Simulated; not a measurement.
# CuO: magnetic states, part 4 of 4

The task, for CuO: compare magnetic states.

DFT r2SCAN+U, scalar-relativistic, plane waves, PAW. Earlier steps stand in the parts before.

### 5 Single point: mesh 2×6×2

File input.yaml:

```yaml
crystal:
  lattice:
    - [9.368, 0.0, 0.0]
    - [0.0, 3.423, 0.0]
    - [-1.700121148, 0.0, 10.1161332574]
  atoms:
    - { symbol: Cu, position: [0.125, 0.25, 0.0], spin: -1.0 }
    - { symbol: Cu, position: [0.125, 0.25, 0.5], spin: -1.0 }
    - { symbol: Cu, position: [0.625, 0.25, 0.0], spin: 1.0 }
    - { symbol: Cu, position: [0.625, 0.25, 0.5], spin: 1.0 }
    - { symbol: Cu, position: [0.375, 0.75, 0.0], spin: -1.0 }
    - { symbol: Cu, position: [0.375, 0.75, 0.5], spin: -1.0 }
    - { symbol: Cu, position: [0.875, 0.75, 0.0], spin: -1.0 }
    - { symbol: Cu, position: [0.875, 0.75, 0.5], spin: -1.0 }
    - { symbol: Cu, position: [0.125, 0.75, 0.25], spin: 1.0 }
    - { symbol: Cu, position: [0.125, 0.75, 0.75], spin: 1.0 }
    - { symbol: Cu, position: [0.625, 0.75, 0.25], spin: 1.0 }
    - { symbol: Cu, position: [0.625, 0.75, 0.75], spin: 1.0 }
    - { symbol: Cu, position: [0.375, 0.25, 0.25], spin: -1.0 }
    - { symbol: Cu, position: [0.375, 0.25, 0.75], spin: -1.0 }
    - { symbol: Cu, position: [0.875, 0.25, 0.25], spin: -1.0 }
    - { symbol: Cu, position: [0.875, 0.25, 0.75], spin: -1.0 }
    - { symbol: O, position: [0.0, 0.4184, 0.125] }
    - { symbol: O, position: [0.0, 0.4184, 0.625] }
    - { symbol: O, position: [0.5, 0.4184, 0.125] }
    - { symbol: O, position: [0.5, 0.4184, 0.625] }
    - { symbol: O, position: [0.25, 0.9184, 0.125] }
    - { symbol: O, position: [0.25, 0.9184, 0.625] }
    - { symbol: O, position: [0.75, 0.9184, 0.125] }
    - { symbol: O, position: [0.75, 0.9184, 0.625] }
    - { symbol: O, position: [0.0, 0.5816, 0.375] }
    - { symbol: O, position: [0.0, 0.5816, 0.875] }
    - { symbol: O, position: [0.5, 0.5816, 0.375] }
    - { symbol: O, position: [0.5, 0.5816, 0.875] }
    - { symbol: O, position: [0.25, 0.0816, 0.375] }
    - { symbol: O, position: [0.25, 0.0816, 0.875] }
    - { symbol: O, position: [0.75, 0.0816, 0.375] }
    - { symbol: O, position: [0.75, 0.0816, 0.875] }
magnetization:
  spin_polarized: true
scf:
  occupations: { method: gaussian, width: 0.02 }
output:
  forces: true
  stress: true
  populations: true
  write_density: true
  write_potential: true
  elf: true
  volumetric_format: npy
hamiltonian:
  hubbard: { sites: [{ species: Cu, l: d, u_eff: 4.0 }] }
  xc: r2scan
kpoints:
  mp_grid: { grid: [2, 6, 2] }
```

Started as:

```
$ dft run input.yaml --threads 4 --pin off --max-ram 12288MiB --backend cpu --events-out ev --progress --plain --runs-dir out
```

Output:

```text
[... 63 lines left out ...]
SCF 1 converged in 27 iterations: F = -115168.540518 eV  dr2 = 4.70e-8
this state was not tested for a lower state beside it, because the mixer in use, unlike msr1, does not test its closes by its own steps (another_mixer; see scf.mixing.algorithm and scf.lower_state_search)
SCF converged after 27 iterations
Magnetization: -4.0000 μB (198.0000 up, 202.0000 down)
Absolute magnetization: 13.9441 μB (∫|ρ↑−ρ↓|, with the PAW one-centre terms)
Spin contamination: 5.3470 ħ² per cell (⟨S²⟩ above its minimum at these occupations)
Per-site moments (μB) at R_I (Å): [(-0.6849813479035283, 0.8047527440498596), (-0.6849813479035282, 0.8047527440498599), (0.6474615807531524, 0.8047527440498596), (0.6474615807531523, 0.8047527440498599), (-0.6539380606754626, 0.8047527440498596), (-0.6539380606754626, 0.8047527440498597), (-0.6539380606754626, 0.8047527440498597), (-0.6539380606754623, 0.8047527440498599), (0.6511954899586021, 0.8047527440498597), (0.6511954899586022, 0.8047527440498596), (0.6551256021243889, 0.8047527440498596), (0.6551256021243886, 0.8047527440498596), (-0.6753261186103271, 0.8047527440498596), (-0.6753261186103271, 0.8047527440498596), (-0.6753261186103272, 0.8047527440498596), (-0.6753261186103272, 0.8047527440498596), (-0.13718718434591215, 0.8047527440498597), (-0.13718718434591212, 0.8047527440498596), (-0.005122242706130316, 0.8047527440498597), (-0.005122242706130339, 0.8047527440498596), (-0.15123102909370592, 0.8047527440498596), (-0.1512310290937059, 0.8047527440498596), (-0.007248347610952866, 0.8047527440498596), (-0.0072483476109528695, 0.8047527440498599), (-0.1512310290937058, 0.8047527440498596), (-0.15123102909370575, 0.8047527440498596), (-0.007248347610952791, 0.8047527440498596), (-0.007248347610952759, 0.8047527440498596), (-0.1371871843459124, 0.8047527440498597), (-0.1371871843459124, 0.8047527440498596), (-0.0051222427061303945, 0.8047527440498596), (-0.005122242706130451, 0.8047527440498599)]
Free energy (F): -115168.540518 eV
Harris-Foulkes:  -115168.540518 eV  (|F-HF|=4.18e-8)
Internal energy: -115168.540518 eV  (E = F + TS)
E sigma→0 (E₀):  -115168.540518 eV
Fermi energy:    11.999922 eV
--- Per-component energies (eV) ---
  E_band       = -7722.194660
  E_kinetic    = 7549.103812
  E_local      = -77318.304190  (includes V_loc(G=0)·N_el)
  E_nonlocal   = 7055.424266
  E_hartree    = 33494.172661
  E_xc         = -2496.638096
  E_vxc        = -3646.570849  (∫ρ·V_xc dr)
  E_hubbard    = 9.657613  (on-site DFT+U / exact-exchange correction)
  E_vhub       = -278.444319  (the Hubbard potential's part of the band-sum identity)
  E_paw        = -29346.158817  (= ΣΔE_a)
  E_vpaw       = -8313.779326  (= ΣTr[D̂ρ^β])
  E_aug_tail   = 0.019707  (compensation charges beyond the density's cutoff)
  E_vtau       = 241.985306  (kinetic-family band-sum trace: ∫τ·v_τ [+ j·A + Jᵃ·Aᵃ] dr)
  E_ewald      = -54110.488692
  E_core_change = -5.328782  (= ΣΔE_core)
  E_smearing   = -0.000000  (= −TS)
  E_closure    = 0.000000  (closes the sum)
  Σ components = -115168.540518   (vs F -115168.540518, Δ=0.00e0)
--- Forces (eV/Å), atoms counted from 1 ---
  atom   1  Cu     0.00000000     0.00000000     0.00000000
  atom   2  Cu     0.00000000     0.00000000     0.00000000
  atom   3  Cu    -0.00000000     0.00000000     0.00000000
  atom   4  Cu    -0.00000000     0.00000000     0.00000000
  atom   5  Cu    -0.07761552     0.07714130    -0.00572671
  atom   6  Cu    -0.07761552     0.07714130    -0.00572671
  atom   7  Cu     0.07761552    -0.07714130     0.00572671
  atom   8  Cu     0.07761552    -0.07714130     0.00572671
  atom   9  Cu     0.00000000     0.00000000    -0.00000000
  atom  10  Cu     0.00000000    -0.00000000     0.00000000
  atom  11  Cu    -0.00000000     0.00000000    -0.00000000
  atom  12  Cu    -0.00000000     0.00000000    -0.00000000
  atom  13  Cu     0.04927512     0.12477170    -0.00127556
  atom  14  Cu     0.04927512     0.12477170    -0.00127556
  atom  15  Cu    -0.04927512    -0.12477170     0.00127556
  atom  16  Cu    -0.04927512    -0.12477170     0.00127556
  atom  17  O      0.04777550     0.22227555     0.03693844
  atom  18  O      0.04777550     0.22227555     0.03693844
  atom  19  O     -0.01154969     0.01972705     0.01068592
  atom  20  O     -0.01154969     0.01972705     0.01068592
  atom  21  O     -0.00784577    -0.07029634     0.04876331
  atom  22  O     -0.00784577    -0.07029634     0.04876331
  atom  23  O     -0.02997779     0.03593318    -0.00109926
  atom  24  O     -0.02997779     0.03593318    -0.00109926
  atom  25  O      0.00784577     0.07029634    -0.04876331
  atom  26  O      0.00784577     0.07029634    -0.04876331
  atom  27  O      0.02997779    -0.03593318     0.00109926
  atom  28  O      0.02997779    -0.03593318     0.00109926
  atom  29  O     -0.04777550    -0.22227555    -0.03693844
  atom  30  O     -0.04777550    -0.22227555    -0.03693844
  atom  31  O      0.01154969    -0.01972705    -0.01068592
  atom  32  O      0.01154969    -0.01972705    -0.01068592
  max |Σ_I F_I| component: 4.16e-17 eV/Å
--- Stress (GPa, compression-positive) ---
        0.155555       0.164927       0.249137
        0.164892       1.281588      -0.034688
        0.248944      -0.034726       0.943953
  P = ⅓ Tr σ = 0.7937 GPa (7.937 kbar)
--- Band table (eV; the first three rows and the last of 32) ---
  k-point 0 ↑: bands = ["-105.5607", "-105.5605", "-105.5278", "-105.5276", "-105.4898", "-105.4895", "-104.3320", "-104.3318", "-104.3038", "-104.3036", "-104.3035", "-104.3034", "-104.2832", "-104.2829", "-104.2829", "-104.2828", "-61.7760", "-61.7760", "-61.7473", "-61.7472", "-61.7366", "-61.7366", "-61.7146", "-61.7143", "-61.6951", "-61.6949", "-61.6732", "-61.6730", "-60.5429", "-60.5428", "-60.5194", "-60.5194", "-60.4902", "-60.4901", "-60.2139", "-60.2139", "-60.1732", "-60.1732", "-60.1701", "-60.1700", "-60.1700", "-60.1699", "-60.1558", "-60.1558", "-60.1465", "-60.1463", "-60.1458", "-60.1458", "-60.1426", "-60.1424", "-60.1410", "-60.1410", "-60.1410", "-60.1406", "-60.1393", "-60.1390", "-60.1318", "-60.1315", "-60.1313", "-60.1311", "-60.1216", "-60.1215", "-60.1212", "-60.1210", "-8.7427", "-8.1300", "-8.1228", "-8.1228", "-8.1088", "-7.8062", "-7.7788", "-7.6236", "-7.6221", "-7.3977", "-7.3845", "-7.3725", "-7.2750", "-7.2088", "-7.1361", "-7.0476", "3.1907", "3.8578", "4.0361", "4.2551", "4.2657", "4.3171", "4.3308", "4.5316", "4.5880", "4.7581", "4.8638", "4.8798", "4.9313", "4.9519", "4.9934", "5.3453", "5.3577", "5.3583", "5.4112", "5.4589", "5.5037", "5.5883", "5.5962", "5.6372", "5.7496", "5.8516", "5.8791", "5.9696", "5.9795", "5.9931", "6.0240", "6.2158", "6.2507", "6.3155", "6.3482", "6.3604", "6.3812", "6.4493", "6.4540", "6.5211", "6.5929", "6.6304", "6.6919", "6.7288", "6.7603", "6.7668", "6.8272", "6.8460", "6.8987", "6.9054", "6.9691", "6.9805", "6.9850", "7.0248", "7.0275", "7.0386", "7.1181", "7.1201", "7.1250", "7.2062", "7.2096", "7.2675", "7.3007", "7.3121", "7.3309", "7.3396", "7.3840", "7.4017", "7.4103", "7.4228", "7.4319", "7.4397", "7.4801", "7.5527", "7.5668", "7.7012", "7.7099", "7.9006", "7.9741", "8.0112", "8.0351", "8.0997", "8.1901", "8.2168", "8.2177", "8.2559", "8.3296", "8.3486", "8.4399", "8.5990", "8.6362", "8.7395", "8.8263", "8.8746", "9.0330", "9.0669", "9.0750", "9.1175", "9.1179", "9.1466", "9.3564", "9.3602", "9.4799", "9.5207", "9.5415", "9.5738", "9.6436", "9.6448", "9.8135", "9.8335", "9.8559", "9.8880", "10.2181", "10.2348", "10.2885", "10.4643", "10.6903", "11.3084", "12.6480", "12.7897", "12.9763", "13.0667", "13.1149", "13.3623", "13.4571", "13.6746", "13.7570", "13.9539", "14.1642", "15.7407", "16.3389", "16.3654", "16.3853", "16.5070", "17.6042", "17.6227", "17.7081", "17.8068", "18.0045", "18.0692", "18.6176", "19.3875", "19.4696", "19.5870", "20.8776", "20.9965", "21.4933", "21.4985", "21.7052", "21.7379", "22.3821", "22.4532", "22.8137", "22.8571", "22.9468", "23.8759", "24.3814", "24.3826", "24.4746", "24.4933", "25.0141", "25.0379", "25.3485", "25.7299", "25.7319", "25.7400", "25.7722", "25.8183", "25.8278", "26.0460"]
[... 3 lines left out ...]
Occupation matrices written to <dir>
--- Löwdin populations: 32 sites ---
  site symbol       q [e]    m [muB]
     0     Cu     17.8489    -0.6158
     1     Cu     17.8489    -0.6158
     2     Cu     17.8644     0.5842
     3     Cu     17.8644     0.5842
     4     Cu     17.8615    -0.5877
     5     Cu     17.8615    -0.5877
     6     Cu     17.8615    -0.5877
     7     Cu     17.8615    -0.5877
     8     Cu     17.8561     0.5936
     9     Cu     17.8561     0.5936
    10     Cu     17.8601     0.5911
    11     Cu     17.8601     0.5911
    12     Cu     17.8545    -0.6066
    13     Cu     17.8545    -0.6066
    14     Cu     17.8545    -0.6066
    15     Cu     17.8545    -0.6066
    16      O      7.0243    -0.1717
    17      O      7.0243    -0.1717
    18      O      7.0159    -0.0056
    19      O      7.0159    -0.0056
    20      O      7.0196    -0.1935
    21      O      7.0196    -0.1935
    22      O      7.0184    -0.0070
    23      O      7.0184    -0.0070
    24      O      7.0196    -0.1935
    25      O      7.0196    -0.1935
    26      O      7.0184    -0.0070
    27      O      7.0184    -0.0070
    28      O      7.0243    -0.1717
    29      O      7.0243    -0.1717
    30      O      7.0159    -0.0056
    31      O      7.0159    -0.0056
  spilling = 0.004912 (of n_electrons = 400.000000)
```

It took 5.2 min on 4 threads of Arm Neoverse V1, shared host; peak memory 4.6 GiB.

Per atom:

```
atom  moment in the atom's sphere (μB)  Löwdin electrons
 Cu1                             -0.68             17.85
 Cu2                             -0.68             17.85
 Cu3                              0.65             17.86
 Cu4                              0.65             17.86
 Cu5                             -0.65             17.86
 Cu6                             -0.65             17.86
 Cu7                             -0.65             17.86
 Cu8                             -0.65             17.86
 Cu9                              0.65             17.86
Cu10                              0.65             17.86
Cu11                              0.66             17.86
Cu12                              0.66             17.86
Cu13                             -0.68             17.85
Cu14                             -0.68             17.85
Cu15                             -0.68             17.85
Cu16                             -0.68             17.85
 O17                             -0.14              7.02
 O18                             -0.14              7.02
 O19                             -0.01              7.02
 O20                             -0.01              7.02
 O21                             -0.15              7.02
 O22                             -0.15              7.02
 O23                             -0.01              7.02
 O24                             -0.01              7.02
 O25                             -0.15              7.02
 O26                             -0.15              7.02
 O27                             -0.01              7.02
 O28                             -0.01              7.02
 O29                             -0.14              7.02
 O30                             -0.14              7.02
 O31                             -0.01              7.02
 O32                             -0.01              7.02
```

The Löwdin counts miss 1.96 of the 400 electrons, which the atomic orbitals do not span, so they are no charges.

Density in a lattice plane of the grid's cell (edges 9.37 and 10.26 Å, at 0.250 of the third edge), which holds Cu.

Ten even steps from ' ' (0.06 e/Å³) to '@' (55.63 e/Å³):
```
    ....                  ....              
                                            
                                            
                ....                  ....  
              ..@@==                ..@@==  
                ..                    ..    
                                            
                                            
      ..                    ..              
    ==@@..                ==@@..            
    ....                  ....              
                                            
                                            
                ....                  ....  
              ..@@==                ..@@==  
                ..                    ..    
                                            
                                            
      ..                    ..              
    ==@@..                ==@@..            
```
Columns run along the first of these edges and rows up along the second, over one cell in 22 and 20 even steps from the bottom left corner. Atoms in the plane (fractional): Cu at (0.12, 0.00), Cu at (0.12, 0.50), Cu at (0.62, 0.00), Cu at (0.62, 0.50), Cu at (0.37, 0.25), Cu at (0.38, 0.75), Cu at (0.88, 0.25), Cu at (0.88, 0.75).

ELF in the same plane.

Values, 12 rows by 10 columns:
```
0.20 0.16 0.51 0.69 0.05 0.19 0.16 0.51 0.69 0.05
0.20 0.05 0.69 0.52 0.16 0.19 0.05 0.70 0.50 0.16
0.10 0.04 0.07 0.23 0.77 0.10 0.04 0.07 0.23 0.77
0.79 0.27 0.11 0.12 0.13 0.78 0.27 0.11 0.12 0.13
0.79 0.13 0.12 0.11 0.27 0.78 0.13 0.12 0.11 0.27
0.10 0.77 0.23 0.07 0.04 0.10 0.77 0.23 0.07 0.04
0.20 0.16 0.51 0.69 0.05 0.19 0.16 0.51 0.69 0.05
0.20 0.05 0.69 0.52 0.16 0.19 0.05 0.70 0.50 0.16
0.10 0.04 0.07 0.23 0.77 0.10 0.04 0.07 0.23 0.77
0.79 0.27 0.11 0.12 0.13 0.78 0.27 0.11 0.12 0.13
0.79 0.13 0.12 0.11 0.27 0.78 0.13 0.12 0.11 0.27
0.10 0.77 0.23 0.07 0.04 0.10 0.77 0.23 0.07 0.04
```
Columns run along the first of these edges and rows up along the second, over one cell in 10 and 12 even steps from the bottom left corner. Atoms in the plane (fractional): Cu at (0.12, 0.00), Cu at (0.12, 0.50), Cu at (0.62, 0.00), Cu at (0.62, 0.50), Cu at (0.37, 0.25), Cu at (0.38, 0.75), Cu at (0.88, 0.25), Cu at (0.88, 0.75).

Both are smooth fields of the valence electrons: close to the nuclei they are not physical.

Spin density (up less down) in a lattice plane of the grid's cell (edges 9.37 and 10.26 Å, at 0.250 of the third edge), which holds Cu.

Ten even steps from '0' (-2.45 e/Å³) to '9' (2.35 e/Å³):
```
5544455555555555555555
5555555555555555555555
5555545555555555555555
5555555444555555554445
5555555402555555554025
5555555444555555554445
4555555555545555555555
5555555555555555555555
5544455555555555555555
5520455555555795555555
5544455555555555555555
5555555555555555555555
5555545555555555555555
5555555444555555554445
5555555402555555554025
5555555444555555554445
4555555555545555555555
5555555555555555555555
5544455555555555555555
5520455555555795555555
```
Columns run along the first of these edges and rows up along the second, over one cell in 22 and 20 even steps from the bottom left corner. Atoms in the plane (fractional): Cu at (0.12, 0.00), Cu at (0.12, 0.50), Cu at (0.62, 0.00), Cu at (0.62, 0.50), Cu at (0.37, 0.25), Cu at (0.38, 0.75), Cu at (0.88, 0.25), Cu at (0.88, 0.75).

The highest ELF values outside the cores: 0.84 in the shell around O, 0.6 Å from O.

### 6 Single point: moments −++−−+++

File input.yaml:

```yaml
crystal:
  lattice:
    - [3.833939426, 0.0, 5.0580666287]
    - [0.0, 3.423, 0.0]
    - [-5.534060574, 0.0, 5.0580666287]
  atoms:
    - { symbol: Cu, position: [0.125, 0.25, 0.875], spin: -1.0 }
    - { symbol: Cu, position: [0.625, 0.25, 0.375], spin: 1.0 }
    - { symbol: Cu, position: [0.375, 0.75, 0.625], spin: 1.0 }
    - { symbol: Cu, position: [0.875, 0.75, 0.125], spin: -1.0 }
    - { symbol: Cu, position: [0.375, 0.75, 0.125], spin: -1.0 }
    - { symbol: Cu, position: [0.875, 0.75, 0.625], spin: 1.0 }
    - { symbol: Cu, position: [0.125, 0.25, 0.375], spin: 1.0 }
    - { symbol: Cu, position: [0.625, 0.25, 0.875], spin: 1.0 }
    - { symbol: O, position: [0.125, 0.4184, 0.125] }
    - { symbol: O, position: [0.625, 0.4184, 0.625] }
    - { symbol: O, position: [0.375, 0.9184, 0.875] }
    - { symbol: O, position: [0.875, 0.9184, 0.375] }
    - { symbol: O, position: [0.375, 0.5816, 0.375] }
    - { symbol: O, position: [0.875, 0.5816, 0.875] }
    - { symbol: O, position: [0.125, 0.0816, 0.625] }
    - { symbol: O, position: [0.625, 0.0816, 0.125] }
magnetization:
  spin_polarized: true
scf:
  occupations: { method: gaussian, width: 0.02 }
output:
  forces: true
  stress: true
  populations: true
hamiltonian:
  hubbard: { sites: [{ species: Cu, l: d, u_eff: 4.0 }] }
  xc: r2scan
kpoints:
  mp_grid: { grid: [3, 6, 3] }
```

Started as:

```
$ dft run input.yaml --threads 4 --pin off --max-ram 12288MiB --backend cpu --events-out ev --progress --plain --runs-dir out
```

Output, cut to the lines that bear on the results:

```text
Warning: RAYON_NUM_THREADS=4 ignored (pool sized by the plan → 4); use --threads N
Cu: projections on atomic orbitals take those of the free atom [Ne] 3s2 3p6 3d10 4s1, of charge +0.00 (hamiltonian.pseudopotentials.projection_atoms); the dataset's partial waves leave at most 2.0e-6 of an orbital's norm unspanned inside its sphere
[...]
     2     Cu     17.8678     0.5847
     3     Cu     17.8641    -0.5864
     4     Cu     17.8650    -0.5883
     5     Cu     17.8673     0.5826
     6     Cu     17.8612     0.5918
     7     Cu     17.8412     0.6232
     8      O      7.0131    -0.1791
     9      O      7.0173     0.3467
    10      O      7.0191     0.0119
    11      O      7.0171     0.1903
    12      O      7.0172     0.1883
    13      O      7.0194     0.0091
    14      O      7.0143     0.1857
    15      O      7.0226    -0.0043
  spilling = 0.004898 (of n_electrons = 200.000000)
```

Wall time 3.1 min (4 threads of Arm Neoverse V1, shared host); peak memory 1.9 GiB.

Site by site:

```
atom  moment in the atom's sphere (μB)  Löwdin electrons
 Cu1                             -0.64             17.86
 Cu2                              0.69             17.85
 Cu3                              0.66             17.87
 Cu4                             -0.65             17.86
 Cu5                             -0.66             17.87
 Cu6                              0.65             17.87
 Cu7                              0.66             17.86
 Cu8                              0.69             17.84
  O9                             -0.14              7.01
 O10                              0.27              7.02
 O11                              0.01              7.02
 O12                              0.15              7.02
 O13                              0.15              7.02
 O14                              0.01              7.02
 O15                              0.14              7.01
 O16                              0.00              7.02
```

The Löwdin counts miss 0.98 of the 200 electrons, which the atomic orbitals do not span, so they are no charges.

### 7 The runs side by side

This closing draws on all 4 parts.

| step | k mesh | volume (Å³/atom) | pressure (GPa) | energy above the lowest (meV/atom) | gap on the mesh (eV) | moment (μB/cell) | largest site moment (μB) | time |
| --- | --- | --- | --- | --- | --- | --- | --- | --- |
| 2 | 2×6×2 | 10.14 | 0.5 | 0.0 | 1.88 | 0.00 | 0.65 | 4.6 min |
| 3 | 3×6×3 | 10.14 | 0.7 | 11.1 | 1.25 | 0.00 | 0.65 | 1.7 min |
| 4 | 3×3×3 | 10.14 | 0.8 | 14.6 | 1.01 | -4.00 | 0.69 | 5 min |
| 5 | 2×6×2 | 10.14 | 0.8 | 13.0 | 1.23 | -4.00 | 0.68 | 5.2 min |
| 6 | 3×6×3 | 10.14 | 0.7 | 8.8 | 1.14 | 2.00 | 0.69 | 3.1 min |

Among the states tried with r2SCAN+U (U: Cu 4 eV), step 2 (as typed) is lowest, 8.8 meV/atom under the next distinct state, step 6; cells and meshes that differ add noise of their own. Other magnetic orders or occupations could lie lower; they were not searched in full.
